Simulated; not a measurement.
# AlGaH (doublet): one geometry, many settings at distance Al1–Ga2 = 5.762 Å

Aim: run AlGaH (doublet) at one geometry under a spread of methods and options, and see what each costs and gives.

Program: an electronic-structure code, Gaussian basis. Level of theory: the settings change from run to run. These are calculated values, not measurements.

15 further runs of the same task are left out: 14 that didn't finish, 1 set aside as unsound or not needed.

### 1 The geometry

The geometry derives from a PBE0/def2-TZVP stationary point (not a proven minimum). One bond is set to the value named and the two fragments are kept rigid. No spin-orbit coupling is included. The filled d shell of Ga may be among the frozen orbitals whatever the setting's name suggests; the logs give the count.

3 atoms, charge 0, spin multiplicity 2.

Atoms are counted from 1 here; the program's logs count them from 0.

Bond lengths: Al1–H3 1.622 Å.

### 2 NEVPT2(5,5)/6-31G

Contents of in.yaml:

```yaml
crystal:
  periodic: [false, false, false]
  atoms:
    - {symbol: Al, position_ang: [0.000000, 0.000000, 1.380067]}
    - {symbol: Ga, position_ang: [0.000000, 0.000000, -4.381933]}
    - {symbol: H, position_ang: [0.000000, 0.000000, 3.001867]}
basis:
  gaussian: {orbitals: 6-31G}
magnetization: {spin_polarized: false, initial_magnetization: 1}
hamiltonian: {pseudopotentials: {relativity: none}}
correlation: {method: sc_nevpt2, electrons: valence, active_space: {window: {electrons: 5, orbitals: 5}}}
```

Started as:

```bash
$ dft run in.yaml --threads 1 --pin off --events-out ev --progress --plain --max-ram 2393MiB
```

Log:

```text
Functional definition: HF
  name "HF"
  cite "Fock, Z. Phys. 61, 126 (1930) doi:10.1007/BF01340294"
  parent pbe
  exchange = exact_x
  correlation = 0
422 factors; integrals over basis functions are off by at most 4.2e-4 eV
mean field evaluation 1: about -58918.1413 eV, gradient 8.1e0 eV
mean field evaluation 2: about -58918.1484 eV, gradient 8.1e0 eV
mean field evaluation 4: about -58921.3049 eV, gradient 3.2e0 eV
mean field evaluation 8: about -58921.4147 eV, gradient 3.1e-1 eV
mean field evaluation 16: about -58920.0016 eV, gradient 5.0e0 eV
mean field evaluation 32: about -58921.4158 eV, gradient 2.4e-4 eV
mean field evaluation 64: about -58921.3808 eV, gradient 1.0e0 eV
mean field evaluation 96: about -58921.3922 eV, gradient 1.5e0 eV
mean field -58921.41576966 eV, -2165.3220911650 hartree, gradient 1.2e-6 eV, S^2 0.750000; 10 other end points of the search recorded, 0 dependent functions left out
reference -58921.41576966 eV, -2165.3220911650 hartree; 23, 22 occupied and 21, 22 virtual orbitals, 422 factors
state -58922.14950973 eV, -2165.3490556150 hartree
state -58922.14950973 eV, -2165.3490556150 hartree; corrected -58927.48100861 eV, -2165.5449845851 hartree
state -58922.01587228 eV, -2165.3441445296 hartree
state -58922.01587228 eV, -2165.3441445296 hartree; corrected -58927.42081403 eV, -2165.5427724751 hartree
state -58922.14950973 eV, -2165.3490556150 hartree; corrected -58927.48100861 eV, -2165.5449845851 hartree
state -58922.02425539 eV, -2165.3444526032 hartree
state -58922.02425539 eV, -2165.3444526032 hartree; corrected -58927.45425385 eV, -2165.5440013660 hartree
state -58922.14950973 eV, -2165.3490556150 hartree; corrected -58927.48100861 eV, -2165.5449845851 hartree
Total energy: -58927.48100861 eV, -2165.5449845851 hartree
```

Wall time 7 s (1 thread of Arm Neoverse V2, shared host).

From the report: 24 determinants; active occupations 1.98, 1.94, 1.00, 0.05, 0.03.

### 3 CISD/def2-SVPD

Contents of in.yaml:

```yaml
crystal:
  periodic: [false, false, false]
  atoms:
    - {symbol: Al, position_ang: [0.000000, 0.000000, 1.380067]}
    - {symbol: Ga, position_ang: [0.000000, 0.000000, -4.381933]}
    - {symbol: H, position_ang: [0.000000, 0.000000, 3.001867]}
basis:
  gaussian: {orbitals: def2-SVPD}
magnetization: {spin_polarized: false, initial_magnetization: 1}
correlation: {active_space: {ras: {orbitals: [3, 1, 47], electrons: 7, max_holes: 2, max_particles: 2}, fixed_orbitals: true}}
output: {forces: true}
```

Same command.

Log:

```text
Functional definition: HF
  name "HF"
  cite "Fock, Z. Phys. 61, 126 (1930) doi:10.1007/BF01340294"
  parent pbe
  exchange = exact_x
  correlation = 0
652 factors; integrals over basis functions are off by at most 1.1e-3 eV
mean field evaluation 1: about -58917.9107 eV, gradient 9.7e0 eV
mean field evaluation 2: about -58917.9123 eV, gradient 9.7e0 eV
mean field evaluation 4: about -58921.8267 eV, gradient 4.9e0 eV
mean field evaluation 8: about -58922.0715 eV, gradient 7.6e-1 eV
mean field evaluation 16: about -58917.9107 eV, gradient 9.7e0 eV
mean field evaluation 32: about -58922.0766 eV, gradient 1.7e-5 eV
mean field evaluation 64: about -58922.0613 eV, gradient 4.4e-1 eV
mean field evaluation 96: about -58922.0304 eV, gradient 3.8e-1 eV
mean field evaluation 128: about -58922.0712 eV, gradient 7.7e-1 eV
mean field -58922.07664348 eV, -2165.3463778299 hartree, gradient 1.7e-6 eV, S^2 0.750000; 9 other end points of the search recorded, 0 dependent functions left out
reference -58922.07664348 eV, -2165.3463778299 hartree; 23, 22 occupied and 47, 48 virtual orbitals, 652 factors
state -58925.16699612 eV, -2165.4599461947 hartree
the calculation of the forces begins
Total energy: -58925.16699612 eV, -2165.4599461947 hartree
Atom 0 at     0.000000     0.000000     1.380067 Å, force     0.000000     0.000000    -0.342579 eV/Å
Atom 1 at     0.000000     0.000000    -4.381933 Å, force    -0.000000    -0.000000     0.024359 eV/Å
Atom 2 at     0.000000     0.000000     3.001867 Å, force    -0.000000     0.000000     0.318220 eV/Å
Dipole moment:     0.000000    -0.000000     0.036639 e Å
```

Run time: 6.5 s. Hardware: 1 thread of Arm Neoverse V2, shared host; peak memory 0.31 GiB.

From the report: 15,749 determinants.

### 4 HF/def2-mTZVP

Contents of in.yaml:

```yaml
crystal:
  periodic: [false, false, false]
  atoms:
    - {symbol: Al, position_ang: [0.000000, 0.000000, 1.380067]}
    - {symbol: Ga, position_ang: [0.000000, 0.000000, -4.381933]}
    - {symbol: H, position_ang: [0.000000, 0.000000, 3.001867]}
basis:
  gaussian: {orbitals: def2-mTZVP}
magnetization: {spin_polarized: false, initial_magnetization: 1}
hamiltonian: {xc: hf}
output: {forces: true, orbitals: {seedname: orbitals}}
```

The command is unchanged.

Log:

```text
Functional definition: HF
  name "HF"
  cite "Fock, Z. Phys. 61, 126 (1930) doi:10.1007/BF01340294"
  parent pbe
  exchange = exact_x
  correlation = 0
558 factors; integrals over basis functions are off by at most 6.4e-4 eV
mean field evaluation 1: about -58926.8894 eV, gradient 9.6e0 eV
mean field evaluation 2: about -58926.9720 eV, gradient 9.6e0 eV
mean field evaluation 4: about -58930.7544 eV, gradient 4.8e0 eV
mean field evaluation 8: about -58930.9672 eV, gradient 7.2e-1 eV
mean field evaluation 16: about -58930.9710 eV, gradient 1.0e-5 eV
mean field evaluation 32: about -58930.9710 eV, gradient 2.1e-5 eV
mean field evaluation 64: about -58930.9142 eV, gradient 9.0e-1 eV
mean field evaluation 96: about -58926.8897 eV, gradient 9.6e0 eV
mean field -58930.97104746 eV, -2165.6732411474 hartree, gradient 4.5e-6 eV, S^2 0.750000; 3 other end points of the search recorded, 0 dependent functions left out
the calculation of the forces begins
reference -58930.97104746 eV, -2165.6732411474 hartree; 23, 22 occupied and 38, 39 virtual orbitals, 558 factors
Total energy: -58930.97104746 eV, -2165.6732411474 hartree
Atom 0 at     0.000000     0.000000     1.380067 Å, force    -0.000000     0.000000    -0.280960 eV/Å
Atom 1 at     0.000000     0.000000    -4.381933 Å, force     0.000000     0.000000     0.014987 eV/Å
Atom 2 at     0.000000     0.000000     3.001867 Å, force     0.000000     0.000000     0.265973 eV/Å
Dipole moment:     0.000000     0.000000     0.087213 e Å
```

Run time: 1.5 s. Hardware: 1 thread of Arm Neoverse V2, shared host.

### 5 HF/6-31G

Edit in.yaml of step 4 so:

```diff
@@ -7,5 +7,6 @@
 basis:
-  gaussian: {orbitals: def2-mTZVP}
+  gaussian: {orbitals: 6-31G}
 magnetization: {spin_polarized: false, initial_magnetization: 1}
-hamiltonian: {xc: hf}
+hamiltonian: {xc: hf, pseudopotentials: {relativity: none}}
+accuracy: high
 output: {forces: true, orbitals: {seedname: orbitals}}
```

Launched as before.

Log:

```text
Functional definition: HF
  name "HF"
  cite "Fock, Z. Phys. 61, 126 (1930) doi:10.1007/BF01340294"
  parent pbe
  exchange = exact_x
  correlation = 0
700 factors; integrals over basis functions are off by at most 7.7e-9 eV
mean field evaluation 1: about -58918.1374 eV, gradient 8.1e0 eV
mean field evaluation 2: about -58918.1524 eV, gradient 8.1e0 eV
mean field evaluation 4: about -58921.3062 eV, gradient 3.2e0 eV
mean field evaluation 8: about -58921.4147 eV, gradient 3.3e-1 eV
mean field evaluation 16: about -58921.4158 eV, gradient 2.2e-7 eV
mean field evaluation 32: about -58921.4158 eV, gradient 6.5e-6 eV
mean field evaluation 64: about -58921.3453 eV, gradient 6.9e-1 eV
mean field evaluation 96: about -58921.3186 eV, gradient 1.7e0 eV
mean field evaluation 128: about -58921.4158 eV, gradient 3.2e-5 eV
mean field -58921.41582269 eV, -2165.3220931137 hartree, gradient 1.9e-8 eV, S^2 0.750000; 5 other end points of the search recorded, 0 dependent functions left out
the calculation of the forces begins
reference -58921.41582269 eV, -2165.3220931137 hartree; 23, 22 occupied and 21, 22 virtual orbitals, 700 factors
Total energy: -58921.41582269 eV, -2165.3220931137 hartree
Atom 0 at     0.000000     0.000000     1.380067 Å, force     0.000000     0.000000    -0.727137 eV/Å
Atom 1 at     0.000000     0.000000    -4.381933 Å, force     0.000000    -0.000000     0.019456 eV/Å
Atom 2 at     0.000000     0.000000     3.001867 Å, force    -0.000000    -0.000000     0.707681 eV/Å
Dipole moment:    -0.000000    -0.000000     0.164224 e Å
```

Wall time 1.8 s (1 thread of Arm Neoverse V2, shared host).

### 6 HF/6-31G

Edit in.yaml of step 5 so:

```diff
@@ -9,4 +9,3 @@
 magnetization: {spin_polarized: false, initial_magnetization: 1}
-hamiltonian: {xc: hf, pseudopotentials: {relativity: none}}
-accuracy: high
-output: {forces: true, orbitals: {seedname: orbitals}}
+hamiltonian: {xc: hf}
+output: {orbitals: {seedname: orbitals}}
```

Same command.

Log:

```text
Functional definition: HF
  name "HF"
  cite "Fock, Z. Phys. 61, 126 (1930) doi:10.1007/BF01340294"
  parent pbe
  exchange = exact_x
  correlation = 0
422 factors; integrals over basis functions are off by at most 4.2e-4 eV
mean field evaluation 1: about -58918.1413 eV, gradient 8.1e0 eV
mean field evaluation 2: about -58918.1484 eV, gradient 8.1e0 eV
mean field evaluation 4: about -58921.3049 eV, gradient 3.2e0 eV
mean field evaluation 8: about -58921.4147 eV, gradient 3.1e-1 eV
mean field evaluation 16: about -58921.4158 eV, gradient 3.4e-6 eV
mean field evaluation 32: about -58921.0000 eV, gradient 3.7e0 eV
mean field evaluation 64: about -58921.3660 eV, gradient 2.3e-1 eV
mean field evaluation 96: about -58921.3002 eV, gradient 3.2e0 eV
mean field evaluation 128: about -58899.8267 eV, gradient 1.4e1 eV
mean field -58921.41577067 eV, -2165.3220912022 hartree, gradient 9.5e-6 eV, S^2 0.750000; 6 other end points of the search recorded, 0 dependent functions left out
reference -58921.41577067 eV, -2165.3220912022 hartree; 23, 22 occupied and 21, 22 virtual orbitals, 422 factors
Total energy: -58921.41577067 eV, -2165.3220912022 hartree
```

Wall time 1.2 s (1 thread of Arm Neoverse V2, shared host).

### 7 BCCD/6-31G

Edit in.yaml of step 6 so:

```diff
@@ -7,5 +7,6 @@
 basis:
-  gaussian: {orbitals: 6-31G}
+  gaussian: {orbitals: 6-31G, point_charges: [{charge: -0.50, position_ang: [2.855, 0.596, -0.556]}]}
 magnetization: {spin_polarized: false, initial_magnetization: 1}
-hamiltonian: {xc: hf}
-output: {orbitals: {seedname: orbitals}}
+hamiltonian: {xc: {name: PBE0}}
+correlation: {method: bccd, electrons: outside_noble_gas}
+scf: {lower_state_search: full}
```

Launched as before.

Log:

```text
Functional definition: PBE0
  name "PBE0"
  cite "Adamo & Barone, J. Chem. Phys. 110, 6158 (1999) doi:10.1063/1.478522"
  cite "Perdew, Burke & Ernzerhof, Phys. Rev. Lett. 77, 3865 (1996) doi:10.1103/PhysRevLett.77.3865"
  parent pbe
  parameter a = 0.25
  parameter kappa = 0.804
  parameter beta = 0.06672455060314922
  exchange = (1 - a)*pbe_x(kappa = kappa, mu = beta*pi^2/3) + a*exact_x
  correlation = pbe_c(beta = beta)
422 factors; integrals over basis functions are off by at most 4.2e-4 eV
mean field evaluation 1: about -58967.7479 eV, gradient 9.4e0 eV
mean field evaluation 2: about -58967.7481 eV, gradient 9.4e0 eV
mean field evaluation 4: about -58968.1627 eV, gradient 1.1e0 eV
mean field evaluation 8: about -58968.1638 eV, gradient 1.1e-2 eV
mean field evaluation 16: about -58968.1639 eV, gradient 6.0e-3 eV
mean field evaluation 32: about -58968.1640 eV, gradient 1.3e-7 eV
mean field evaluation 64: about -58968.1436 eV, gradient 6.8e-3 eV
mean field evaluation 96: about -58968.1626 eV, gradient 1.8e-2 eV
mean field evaluation 128: about -58968.1436 eV, gradient 1.0e-3 eV
mean field evaluation 160: about -58968.1436 eV, gradient 5.4e-4 eV
mean field evaluation 192: about -58968.1640 eV, gradient 1.1e-5 eV
mean field evaluation 224: about -58968.1485 eV, gradient 9.9e-2 eV
mean field evaluation 256: about -58954.1906 eV, gradient 1.9e1 eV
mean field -58968.16400277 eV, -2167.0400570445 hartree, gradient 3.4e-8 eV, S^2 0.750000; 13 other end points of the search recorded, 0 dependent functions left out
mean field evaluation 288: about -58920.8748 eV, gradient 4.8e0 eV
mean field evaluation 320: about -58921.5330 eV, gradient 1.0e-2 eV
mean field evaluation 352: about -58921.5403 eV, gradient 1.6e-1 eV
mean field evaluation 384: about -58921.5152 eV, gradient 2.9e-1 eV
mean field evaluation 416: about -58921.5208 eV, gradient 1.8e-1 eV
mean field evaluation 448: about -58921.5159 eV, gradient 8.2e-2 eV
mean field evaluation 480: about -58921.5192 eV, gradient 1.1e-2 eV
19 core orbitals not correlated: weight in the atoms' cores, before any rotation towards them, 1.000 or more for the frozen orbitals, at most 0.000 for the correlated occupied ones
reference -58921.34279837 eV, -2165.3194095194 hartree; 4, 3 occupied and 21, 22 virtual orbitals, 422 factors
second order -1.33430311 eV of doubles, -0.09171439 eV of singles
cycle   1  -1.86749142 eV  change   -4.4e-1 eV  update   7.9e-2
cycle   2  -2.15842339 eV  change   -2.9e-1 eV  update   3.6e-2
cycle   3  -2.16240030 eV  change   -4.0e-3 eV  update   6.4e-3
cycle   4  -2.16441041 eV  change   -2.0e-3 eV  update   2.0e-3
cycle   5  -2.16463599 eV  change   -2.3e-4 eV  update   8.6e-4
cycle   6  -2.16414648 eV  change    4.9e-4 eV  update   3.0e-4
cycle   7  -2.16413509 eV  change    1.1e-5 eV  update   1.4e-4
cycle   8  -2.16420815 eV  change   -7.3e-5 eV  update   6.8e-5
cycle   9  -2.16418744 eV  change    2.1e-5 eV  update   2.8e-5
cycle  10  -2.16417966 eV  change    7.8e-6 eV  update   1.3e-5
cycle  11  -2.16417715 eV  change    2.5e-6 eV  update   6.7e-6
Total energy: -58923.50697552 eV, -2165.3989415627 hartree
```

Run time: 18 s. Hardware: 1 thread of Arm Neoverse V2, shared host.

From the report: correlation -2.1642 eV; largest double amplitude 0.10.

### 8 CASCI(3,5)/6-31G

Contents of in.yaml:

```yaml
crystal:
  periodic: [false, false, false]
  atoms:
    - {symbol: Al, position_ang: [0.000000, 0.000000, 1.380067]}
    - {symbol: Ga, position_ang: [0.000000, 0.000000, -4.381933]}
    - {symbol: H, position_ang: [0.000000, 0.000000, 3.001867]}
basis:
  gaussian: {orbitals: 6-31G}
magnetization: {spin_polarized: false, initial_magnetization: 1}
correlation: {active_space: {window: {electrons: 3, orbitals: 5}, fixed_orbitals: true}}
```

Launched as before.

Log:

```text
Functional definition: HF
  name "HF"
  cite "Fock, Z. Phys. 61, 126 (1930) doi:10.1007/BF01340294"
  parent pbe
  exchange = exact_x
  correlation = 0
422 factors; integrals over basis functions are off by at most 4.2e-4 eV
mean field evaluation 1: about -58918.1413 eV, gradient 8.1e0 eV
mean field evaluation 2: about -58918.1484 eV, gradient 8.1e0 eV
mean field evaluation 4: about -58921.3049 eV, gradient 3.2e0 eV
mean field evaluation 8: about -58921.4147 eV, gradient 3.1e-1 eV
mean field evaluation 16: about -58920.0016 eV, gradient 5.0e0 eV
mean field evaluation 32: about -58921.4158 eV, gradient 2.4e-4 eV
mean field evaluation 64: about -58921.3808 eV, gradient 1.0e0 eV
mean field evaluation 96: about -58921.3922 eV, gradient 1.5e0 eV
mean field -58921.41577067 eV, -2165.3220912022 hartree, gradient 5.9e-6 eV, S^2 0.750000; 10 other end points of the search recorded, 0 dependent functions left out
reference -58921.41577067 eV, -2165.3220912022 hartree; 23, 22 occupied and 21, 22 virtual orbitals, 422 factors
state -58921.57640504 eV, -2165.3279944064 hartree
Total energy: -58921.57640504 eV, -2165.3279944064 hartree
```

Run time: 1.3 s. Hardware: 1 thread of Arm Neoverse V2, shared host.

From the report: 28 determinants; active occupations 1.96, 1.00, 0.02, 0.02, 0.00.

### 9 CCSDT(Q)/B/6-31G

Edit in.yaml of step 8 so:

```diff
@@ -9,2 +9,4 @@
 magnetization: {spin_polarized: false, initial_magnetization: 1}
-correlation: {active_space: {window: {electrons: 3, orbitals: 5}, fixed_orbitals: true}}
+hamiltonian: {xc: {name: B3LYP}}
+correlation: {method: ccsdt_q_b, electrons: outside_noble_gas, diis_vectors: 4}
+scf: {lower_state_search: full}
```

The command is unchanged.

Log:

```text
Functional definition: B3LYP
  name "B3LYP"
  cite "Stephens, Devlin, Chabalowski & Frisch, J. Phys. Chem. 98, 11623 (1994) doi:10.1021/j100096a001"
  cite "Becke, Phys. Rev. A 38, 3098 (1988) doi:10.1103/PhysRevA.38.3098"
  cite "Lee, Yang & Parr, Phys. Rev. B 37, 785 (1988) doi:10.1103/PhysRevB.37.785"
  cite "Vosko, Wilk & Nusair, Can. J. Phys. 58, 1200 (1980) doi:10.1139/p80-159"
  parameter a0 = 0.2
  parameter ax = 0.72
  parameter ac = 0.81
  exchange = (1 - a0 - ax)*slater_x + ax*b88_x + a0*exact_x
  correlation = (1 - ac)*vwn_rpa_c + ac*lyp_c
702 factors; integrals over basis functions are off by at most 1.7e-7 eV
mean field evaluation 1: about -58976.2609 eV, gradient 1.5e1 eV
mean field evaluation 2: about -58976.2761 eV, gradient 1.4e1 eV
mean field evaluation 4: about -58980.1229 eV, gradient 5.0e0 eV
mean field evaluation 8: about -58980.2592 eV, gradient 4.4e-1 eV
mean field evaluation 16: about -58980.2565 eV, gradient 2.7e-3 eV
mean field evaluation 32: about -58980.2548 eV, gradient 3.5e-1 eV
mean field evaluation 64: about -58980.2092 eV, gradient 1.8e-1 eV
mean field evaluation 96: about -58980.2281 eV, gradient 1.1e0 eV
mean field evaluation 128: about -58980.2480 eV, gradient 2.3e-1 eV
mean field evaluation 160: about -58968.9500 eV, gradient 1.4e1 eV
mean field evaluation 192: about -58968.2492 eV, gradient 1.7e1 eV
mean field evaluation 224: about -58980.2553 eV, gradient 9.1e-2 eV
mean field evaluation 256: about -58980.2042 eV, gradient 1.5e-6 eV
mean field evaluation 288: about -58980.1942 eV, gradient 1.2e0 eV
mean field -58980.25645331 eV, -2167.4844464053 hartree, gradient 8.8e-7 eV, S^2 0.750000; 17 other end points of the search recorded, 0 dependent functions left out
mean field evaluation 320: about -58921.4218 eV, gradient 1.7e-2 eV
mean field evaluation 352: about -58921.4186 eV, gradient 9.1e-2 eV
mean field evaluation 384: about -58921.4217 eV, gradient 4.0e-2 eV
mean field evaluation 416: about -58921.4218 eV, gradient 8.2e-3 eV
mean field evaluation 448: about -58920.9855 eV, gradient 4.2e0 eV
mean field evaluation 480: about -58919.9427 eV, gradient 2.9e0 eV
mean field evaluation 512: about -58920.2659 eV, gradient 5.9e-1 eV
mean field evaluation 544: about -58921.4181 eV, gradient 7.5e-1 eV
19 core orbitals not correlated: weight in the atoms' cores, before any rotation towards them, 1.000 or more for the frozen orbitals, at most 0.000 for the correlated occupied ones
reference -58921.16357338 eV, -2165.3128231227 hartree; 4, 3 occupied and 21, 22 virtual orbitals, 702 factors
second order -1.33749887 eV of doubles, -0.12077664 eV of singles
cycle   1  -1.90052196 eV  change   -4.5e-1 eV  update   8.0e-2
cycle   2  -2.19484901 eV  change   -2.9e-1 eV  update   3.7e-2
cycle   3  -2.20018007 eV  change   -5.3e-3 eV  update   6.3e-3
cycle   4  -2.20200609 eV  change   -1.8e-3 eV  update   2.0e-3
cycle   5  -2.20253429 eV  change   -5.3e-4 eV  update   9.6e-4
cycle   6  -2.20208421 eV  change    4.5e-4 eV  update   3.9e-4
cycle   7  -2.20204442 eV  change    4.0e-5 eV  update   2.3e-4
cycle   8  -2.20195885 eV  change    8.6e-5 eV  update   1.6e-4
cycle   9  -2.20199924 eV  change   -4.0e-5 eV  update   9.5e-5
cycle  10  -2.20205400 eV  change   -5.5e-5 eV  update   5.3e-5
cycle  11  -2.20208702 eV  change   -3.3e-5 eV  update   2.9e-5
cycle  12  -2.20209638 eV  change   -9.4e-6 eV  update   1.5e-5
cycle  13  -2.20209563 eV  change    7.4e-7 eV  update   8.2e-6
cycle  14  -2.20209340 eV  change    2.2e-6 eV  update   4.5e-6
cycle  15  -2.20209161 eV  change    1.8e-6 eV  update   2.6e-6
cycle  16  -2.20209070 eV  change    9.1e-7 eV  update   2.0e-6
cycle  17  -2.20209062 eV  change    8.6e-8 eV  update   1.7e-6
cycle  18  -2.20209093 eV  change   -3.1e-7 eV  update   1.7e-6
cycle  19  -2.20209121 eV  change   -2.8e-7 eV  update   1.5e-6
cycle  20  -2.20209142 eV  change   -2.1e-7 eV  update   1.1e-6
cycle  21  -2.20209145 eV  change   -3.6e-8 eV  update   3.8e-7
perturbative correction -0.00101742 eV, -0.0000373893 hartree
Total energy: -58923.36668225 eV, -2165.3937858804 hartree
```

It took 20 s on 1 thread of Arm Neoverse V2, shared host.

From the report: correlation -2.2031 eV; T1 0.021; largest double amplitude 0.09. The orbitals are Kohn-Sham ones, so correlation energy and T1 don't compare with those on Hartree-Fock orbitals.

(Part 1 of 2 ends here.)
